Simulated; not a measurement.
**LaZnSbO: further runs on the relaxed cell**

Aim: for LaZnSbO, relax it again with other functionals.

Computed with an electronic-structure code (DFT PBE, scalar-relativistic, plane waves, PAW, unless a step's input says otherwise).

### Step 1. The starting structure

The structure is tetragonal, space group P4/nmm (No. 129). The conventional cell has a = 4.247 Å, b = 4.247 Å, c = 9.651 Å, α = 90.00°, β = 90.00°, γ = 90.00°. Around La (site symmetry 4mm) lie 4 O at 2.42 Å. Zn (site symmetry -4m2) has 4 Sb at 2.74 Å and 4 Zn at 3.00 Å as nearest neighbours. Sb (site symmetry 4mm) has 4 Zn at 2.74 Å as nearest neighbours. Around O (site symmetry -4m2) lie 4 La at 2.42 Å.

Coordinates:

```
La Zn Sb O
1.0
     4.24714    0.00000    0.00000
     0.00000    4.24714    0.00000
     0.00000    0.00000    9.65095
La Zn Sb O
2 2 2 2
Direct
  0.00000 0.50000 0.88041
  0.50000 0.00000 0.11959
  0.00000 0.00000 0.50000
  0.50000 0.50000 0.50000
  0.50000 0.00000 0.67965
  0.00000 0.50000 0.32035
  0.50000 0.50000 0.00000
  0.00000 0.00000 0.00000
```

It goes back to an entry of the Materials Project.

It is the result of an earlier relaxation at this level (volume 21.76 Å³/atom; gap on the mesh: none (metal)).

### Step 2. The cell under PBEsol

input.yaml reads:

```yaml
crystal:
  lattice:
    - [4.2471408166, 0.0, 0.0]
    - [0.0, 4.2471408166, 0.0]
    - [0.0, 0.0, 9.6509537995]
  atoms:
    - { symbol: La, position: [0.0, 0.5, 0.8804096972] }
    - { symbol: La, position: [0.5, 0.0, 0.1195903028] }
    - { symbol: Zn, position: [0.0, 0.0, 0.5] }
    - { symbol: Zn, position: [0.5, 0.5, 0.5] }
    - { symbol: Sb, position: [0.5, 0.0, 0.6796498826] }
    - { symbol: Sb, position: [0.0, 0.5, 0.3203501174] }
    - { symbol: O, position: [0.5, 0.5, 0.0] }
    - { symbol: O, position: [0.0, 0.0, 0.0] }
basis:
  ecutwfc: 420
kpoints:
  mp_grid: { grid: [8, 8, 4] }
hamiltonian:
  xc: pbesol
scf:
  occupations: { method: gaussian, width: 0.1 }
output:
  forces: true
  stress: true
  eigenvalues: true
relax:
  adjacent_minimum: "off"
  f_tol: 0.005
  max_steps: 50
  cell: { stress_tol: 0.05 }
```

Launch:

```bash
$ dft run input.yaml --threads 4 --pin off --max-ram 10240MiB --backend cpu --events-out ev --progress --plain --runs-dir out
```

The program printed:

```text
Warning: RAYON_NUM_THREADS=4 ignored (pool sized by the plan → 4); use --threads N
Engine: dft, x86_64-unknown-linux-gnu
Pseudopotentials: kind: paw
Pseudopotential: La, paw, valence charge 11, recommended cutoff 420 eV (normal), La.paw
Pseudopotential: Zn, paw, valence charge 12, recommended cutoff 420 eV (normal), Zn.paw
Pseudopotential: Sb, paw, valence charge 15, recommended cutoff 420 eV (normal), Sb.paw
Pseudopotential: O, paw, valence charge 6, recommended cutoff 420 eV (normal), O.paw
Functional definition: PBEsol
  exchange = pbesol_x
  correlation = pbesol_c
Crystal: 8 atoms, lattice volume = 174.086 Å³
Basis set: ecut = 420 eV, 3385 PW (Γ), exchange–correlation on 60×60×144 points (8 copies of the dense FFT grid, shifted against one another)
Bands: 53, of which v1, the nominal top of the filled ones, is band 44 counted from 1 (43 counted from 0)
Symmetry: 16 space group operations
Space group: P4/nmm (ITA 129), of the structure as read, at distance tolerance 5.6e-5 Å
k-points: 45 of 256
Non-local potential: La, projectors of the file, l = 0: 3, l = 1: 2, l = 2: 2, l = 3: 3
Non-local potential: Zn, projectors of the file, l = 0: 2, l = 1: 2, l = 2: 3, l = 3: 1
Non-local potential: Sb, projectors of the file, l = 0: 2, l = 1: 2, l = 2: 2, l = 3: 2
Non-local potential: O, projectors of the file, l = 0: 2, l = 1: 2, l = 2: 1
PAW form: soft (Blöchl's): semilocal exchange-correlation on the pseudo side does not see the compensation charge
PAW frozen core: La, regenerated for the run's functional, and the local potential with it (the file was generated under x = pbe(κ = 0.804, μ = 0.2195149727645171), c = pbe(β = 0.06672455060314922))
PAW frozen core: Zn, regenerated for the run's functional, and the local potential with it (the file was generated under x = pbe(κ = 0.804, μ = 0.2195149727645171), c = pbe(β = 0.06672455060314922))
PAW frozen core: Sb, regenerated for the run's functional, and the local potential with it (the file was generated under x = pbe(κ = 0.804, μ = 0.2195149727645171), c = pbe(β = 0.06672455060314922))
PAW frozen core: O, regenerated for the run's functional, and the local potential with it (the file was generated under x = pbe(κ = 0.804, μ = 0.2195149727645171), c = pbe(β = 0.06672455060314922))
PAW one-centre angular grid: La, 590 points (default); XC on 64 Gauss nodes
PAW one-centre angular grid: Zn, 590 points (default); XC on 64 Gauss nodes
PAW one-centre angular grid: Sb, 590 points (default); XC on 64 Gauss nodes
PAW one-centre angular grid: O, 110 points (default); XC on 64 Gauss nodes
Initial density: superposition of atomic densities (neutral atoms: chi_scale 0, normalization atom), corrected by the library's trained network
Initial wavefunctions: pseudopotential atomic-orbital guess
Functional: x = pbesol(κ = 0.804, μ = 0.12345679012345678), c = pbesol(β = 0.046)
SCF iter   1: F=—  HF=-32831.219209 eV  |F-HF|=—  |Δ(HF+E_count)|=         —  Δρ=9.12e-3  dr2=1.26e-1  ethr=1.77e-3  ⟨swp⟩=8.1  Hψ=10775  notcnv=0
preconditioner: auto → Kerker (q_TF=auto, 2.435 Å⁻¹)  [metal: Δε(μ)=0.054 eV  Ē_g=10.173 eV  σ=0.100 eV  W_gap=0.30  n_scr=38 (ndim 8)  ℏωp=22.5 eV  f_vac=0.002  D(μ)=0.57/eV (n_scr^D=2)]
SCF iter   2: F=—  HF=-32831.194209 eV  |F-HF|=—  |Δ(HF+E_count)|=   2.50e-2  Δρ=2.76e-3  dr2=9.33e-3  ethr=1.43e-4  ⟨swp⟩=2.8  Hψ=4469  notcnv=0  defer=191
SCF iter   3: F=—  HF=-32831.193228 eV  |F-HF|=—  |Δ(HF+E_count)|=   9.81e-4  Δρ=1.36e-3  dr2=3.12e-3  ethr=1.06e-5  ⟨swp⟩=2.0  Hψ=4133  notcnv=0  defer=191
SCF iter   4: F=—  HF=-32831.193505 eV  |F-HF|=—  |Δ(HF+E_count)|=   2.77e-4  Δρ=6.05e-4  dr2=5.39e-4  ethr=3.54e-6  ⟨swp⟩=2.1  Hψ=3366  notcnv=0  defer=191
SCF iter   5: F=—  HF=-32831.193365 eV  |F-HF|=—  |Δ(HF+E_count)|=   1.40e-4  Δρ=1.95e-4  dr2=2.23e-4  ethr=6.12e-7  ⟨swp⟩=2.0  Hψ=3210  notcnv=0  defer=191
SCF iter   6: F=—  HF=-32831.193347 eV  |F-HF|=—  |Δ(HF+E_count)|=   1.76e-5  Δρ=6.57e-5  dr2=5.32e-5  ethr=2.53e-7  ⟨swp⟩=2.2  Hψ=3354  notcnv=0  defer=191
SCF iter   7: F=—  HF=-32831.193285 eV  |F-HF|=—  |Δ(HF+E_count)|=   6.19e-5  Δρ=2.72e-5  dr2=1.04e-5  ethr=6.05e-8  ⟨swp⟩=2.0  Hψ=3287  notcnv=0  defer=46
SCF iter   8: F=—  HF=-32831.193284 eV  |F-HF|=—  |Δ(HF+E_count)|=   1.57e-6  Δρ=1.50e-5  dr2=2.15e-6  ethr=1.18e-8  ⟨swp⟩=2.0  Hψ=3261  notcnv=0  defer=37
SCF iter   9: F=—  HF=-32831.193283 eV  |F-HF|=—  |Δ(HF+E_count)|=   4.35e-7  Δρ=6.41e-6  dr2=1.76e-7  ethr=2.44e-9  ⟨swp⟩=2.4  Hψ=4124  notcnv=0  defer=32
SCF iter  10: F=-32831.193283 eV  HF=-32831.193283 eV  |F-HF|=1.66e-8  |Δ(HF+E_count)|=   2.08e-8  Δρ=2.69e-6  dr2=2.88e-8  ethr=1.14e-10  ⟨swp⟩=13.8  Hψ=12105  notcnv=0
SCF 1 converged in 10 iterations: F = -32831.193283 eV  dr2 = 2.88e-8
relax step   1: F+E_penalty+E_count = -32831.19328321 eV  Δ(F+E_penalty+E_count) = +0.000e0 eV  max|allowed force component| = 2.450e-1 eV/Å  Δτ_max = 0.0000 Å  P = -3.610 GPa  Ω = 174.086 Å³  (10 SCF iters, dr2 threshold 1.00e-7 eV, accepted)
[... from here on, the SCF cycles and remarks between the steps are left out ...]
relax step   2: F+E_penalty+E_count = -32831.10306753 eV  Δ(F+E_penalty+E_count) = +9.022e-2 eV  max|allowed force component| = 4.714e-1 eV/Å  Δτ_max = 0.0965 Å  P = +5.270 GPa  Ω = 153.975 Å³  energy of the carried Pulay correction = +2.322e-2 eV  (8 SCF iters, dr2 threshold 8.00e-7 eV, rejected (line search))
relax step   3: F+E_penalty+E_count = -32831.29372303 eV  Δ(F+E_penalty+E_count) = -1.004e-1 eV  max|allowed force component| = 8.819e-2 eV/Å  Δτ_max = 0.0222 Å  P = -0.311 GPa  Ω = 166.312 Å³  energy of the carried Pulay correction = +8.650e-3 eV  (15 SCF iters, accepted)
relax step   4: F+E_penalty+E_count = -32831.29761252 eV  Δ(F+E_penalty+E_count) = -3.889e-3 eV  max|allowed force component| = 5.448e-2 eV/Å  Δτ_max = 0.0160 Å  P = -0.010 GPa  Ω = 165.169 Å³  energy of the carried Pulay correction = +9.956e-3 eV  (8 SCF iters, dr2 threshold 4.86e-7 eV, accepted)
relax step   5: F+E_penalty+E_count = -32831.29779030 eV  Δ(F+E_penalty+E_count) = -1.778e-4 eV  max|allowed force component| = 1.236e-2 eV/Å  Δτ_max = 0.0033 Å  P = +0.008 GPa  Ω = 165.247 Å³  energy of the carried Pulay correction = +9.866e-3 eV  (7 SCF iters, dr2 threshold 1.86e-7 eV, accepted)
relax step   6: F+E_penalty+E_count = -32831.29784726 eV  Δ(F+E_penalty+E_count) = -5.696e-5 eV  max|allowed force component| = 3.677e-3 eV/Å  Δτ_max = 0.0009 Å  P = +0.001 GPa  Ω = 165.257 Å³  energy of the carried Pulay correction = +9.855e-3 eV  (8 SCF iters, dr2 threshold 9.54e-9 eV, accepted)
relax step   7: F+E_penalty+E_count = -32831.29000668 eV  Δ(F+E_penalty+E_count) = +7.841e-3 eV  max|allowed force component| = 3.946e-3 eV/Å  Δτ_max = 0.0000 Å  P = -0.068 GPa  Ω = 165.257 Å³  stress off target by 7.15e-2 GPa  SCF on the basis re-selected at this cell (its energy is not comparable with the rows above)  (9 SCF iters)
relax step   8: F+E_penalty+E_count = -32831.29023772 eV  Δ(F+E_penalty+E_count) = -2.310e-4 eV  max|allowed force component| = 1.070e-4 eV/Å  Δτ_max = 0.0011 Å  P = -0.002 GPa  Ω = 165.090 Å³  energy of the carried Pulay correction = +1.925e-4 eV  (6 SCF iters, dr2 threshold 1.28e-8 eV, accepted)
relax step   9: F+E_penalty+E_count = -32831.29011220 eV  Δ(F+E_penalty+E_count) = +1.255e-4 eV  max|allowed force component| = 1.196e-4 eV/Å  Δτ_max = 0.0000 Å  P = -0.003 GPa  Ω = 165.090 Å³  stress off target by 3.60e-3 GPa  SCF on the basis re-selected at this cell (its energy is not comparable with the rows above)  (8 SCF iters)
basis re-selected at this cell: Δ(F+E_penalty+E_count) = +1.255e-4 eV, ΔP = -0.001 GPa vs the last step (what re-selecting the basis moved, of the pressure what is left beyond the Pulay correction that the steps carried, after the strain that the cell walked since its last selection, with what the two solves' SCF thresholds leave and, on support functions, any second-order correction that the steps lacked; it is no measure of the basis error at this ecutwfc). This SCF's stress stands 3.60e-3 GPa from its target on what of the cell is left free (relax.cell.stress_tol is 5.00e-2 GPa) and its largest allowed force component is 1.20e-4 eV/Å (relax.f_tol is 5.00e-3 eV/Å): within both
SCF converged after 8 iterations
Free energy (F): -32831.290112 eV
Harris-Foulkes:  -32831.290112 eV  (|F-HF|=0.00e0)
Internal energy: -32831.287409 eV  (E = F + TS)
E sigma→0 (E₀):  -32831.288761 eV
Entropy (-TS):   -0.002703 eV (-0.338 meV/atom)
Fermi energy:    11.402242 eV
--- Per-component energies (eV) ---
  E_band       = -244.959053
  E_kinetic    = 1416.462351
  E_local      = -8246.286028  (includes V_loc(G=0)·N_el)
  E_nonlocal   = 2251.231485
  E_hartree    = 3551.923819
  E_xc         = -972.422072
  E_vxc        = -784.702985  (∫ρ·V_xc dr)
  E_paw        = -23545.480858  (= ΣΔE_a)
  E_vpaw       = -1985.515518  (= ΣTr[D̂ρ^β])
  E_aug_tail   = 0.004094  (compensation charges beyond the density's cutoff)
  E_ewald      = -7289.388219
  E_core_change = 2.668019  (= ΣΔE_core)
  E_smearing   = -0.002703  (= −TS)
  E_closure    = 0.000000  (closes the sum)
  Σ components = -32831.290112   (vs F -32831.290112, Δ=0.00e0)
--- Forces (eV/Å), atoms counted from 1 ---
  atom   1  La     0.00000000     0.00000000     0.00002266
  atom   2  La     0.00000000     0.00000000    -0.00002266
  atom   3  Zn     0.00000000     0.00000000     0.00000000
  atom   4  Zn     0.00000000     0.00000000    -0.00000000
  atom   5  Sb     0.00000000     0.00000000     0.00011965
  atom   6  Sb     0.00000000     0.00000000    -0.00011965
  atom   7  O      0.00000000     0.00000000     0.00000000
  atom   8  O      0.00000000     0.00000000     0.00000000
  max |Σ_I F_I| component: 1.36e-20 eV/Å
--- Stress (GPa, compression-positive) ---
       -0.002629       0.000000       0.000000
        0.000000      -0.002629       0.000000
        0.000000       0.000000      -0.003596
  P = ⅓ Tr σ = -0.0030 GPa (-0.030 kbar)
--- Band table (eV; the first three rows and the last of 45) ---
  k-point 0: bands = ["-21.2198", "-20.9964", "-17.1673", "-17.1673", "-17.1654", "-17.1654", "-17.1531", "-17.1519", "-17.1516", "-17.1516", "-17.1418", "-17.1410", "-8.1423", "-7.0521", "-5.1614", "-5.1614", "-4.7360", "-4.6191", "-4.6191", "-3.5938", "0.2401", "1.4646", "3.4175", "3.5206", "3.5608", "3.5608", "3.6228", "3.8682", "3.8682", "3.9205", "3.9970", "4.1878", "6.0647", "6.4414", "6.6545", "6.7204", "6.7204", "7.6814", "7.6814", "9.2922", "9.2922", "10.6356", "11.2822", "11.3888", "11.3888", "12.5612", "13.0007", "13.3053", "13.3353", "13.5133", "13.6545", "13.6545", "13.7403"]
[... 3 lines left out ...]
--- Relaxed structure (7 steps of the walk, 6 accepted, 2 SCFs on fresh bases) ---
  F+E_penalty+E_count = -32831.29011220 eV   max|allowed force component| = 1.196e-4 eV/Å   (the final SCF, on the basis selected at the relaxed cell)
  cell:  # Å, volume = 165.0901 Å³
    - [4.1880171351547215, -6.409055281760773e-35, 0.0]
    - [-2.7467379778974737e-35, 4.1880171351547215, 0.0]
    - [0.0, 0.0, 9.412482717966283]
  atoms:
    - { symbol: La, position: [-1.4303634062015436e-35, 0.5, 0.8779883887400157] }
    - { symbol: La, position: [0.5, 1.4835038423452547e-36, 0.1220116112599845] }
    - { symbol: Zn, position: [1.9706245069959348e-35, 5.734738733842102e-36, 0.5] }
    - { symbol: Zn, position: [0.5, 0.5, 0.5] }
    - { symbol: Sb, position: [0.5, 2.3691777780737655e-36, 0.6812751217994032] }
    - { symbol: Sb, position: [6.186432441063643e-35, 0.5, 0.3187248782005968] }
    - { symbol: O, position: [0.5, 0.5, -4.4936581192282785e-20] }
    - { symbol: O, position: [-6.779833978001745e-35, 1.4835038423452544e-36, -4.4936581192282785e-20] }
```

Wall time 3.8 min (4 threads of AMD EPYC (Zen 3), shared host); peak memory 0.85 GiB.

The steps of the relaxation:

```
step  E - E(step 1) (eV/cell)  largest force component (eV/Å)  pressure (GPa)  volume (Å³)
   1                   0.0000                          0.2450           -3.61       174.09
   2                   0.0902                          0.4714            5.27       153.98
   3                  -0.1004                          0.0882           -0.31       166.31
   4                  -0.1043                          0.0545           -0.01       165.17
   5                  -0.1045                          0.0124            0.01       165.25
   6                  -0.1046                          0.0037            0.00       165.26
   7                  -0.0967                          0.0039           -0.07       165.26
   8                  -0.0970                          0.0001            0.00       165.09
   9                  -0.0968                          0.0001            0.00       165.09
```

Step 1 is the start. Steps 7, 9 each repeat the geometry before them on a plane-wave basis chosen anew, so the energy can jump there without any move. Step 2 was tried and not accepted.

|  | before | after | change |
| --- | --- | --- | --- |
| a (Å) | 4.247 | 4.188 | -1.4 % |
| b (Å) | 4.247 | 4.188 | -1.4 % |
| c (Å) | 9.651 | 9.412 | -2.5 % |
| volume (Å³/atom) | 21.76 | 20.64 | -5.2 % |
| shortest distance (Å) | 2.417 | 2.388 | -1.2 % |
| space group (0.01 Å) | P4/nmm | P4/nmm | same |

Forces and stress were held to the start's 16 operations: a distortion of lower symmetry was not tested.

[end of part 1 of 4]
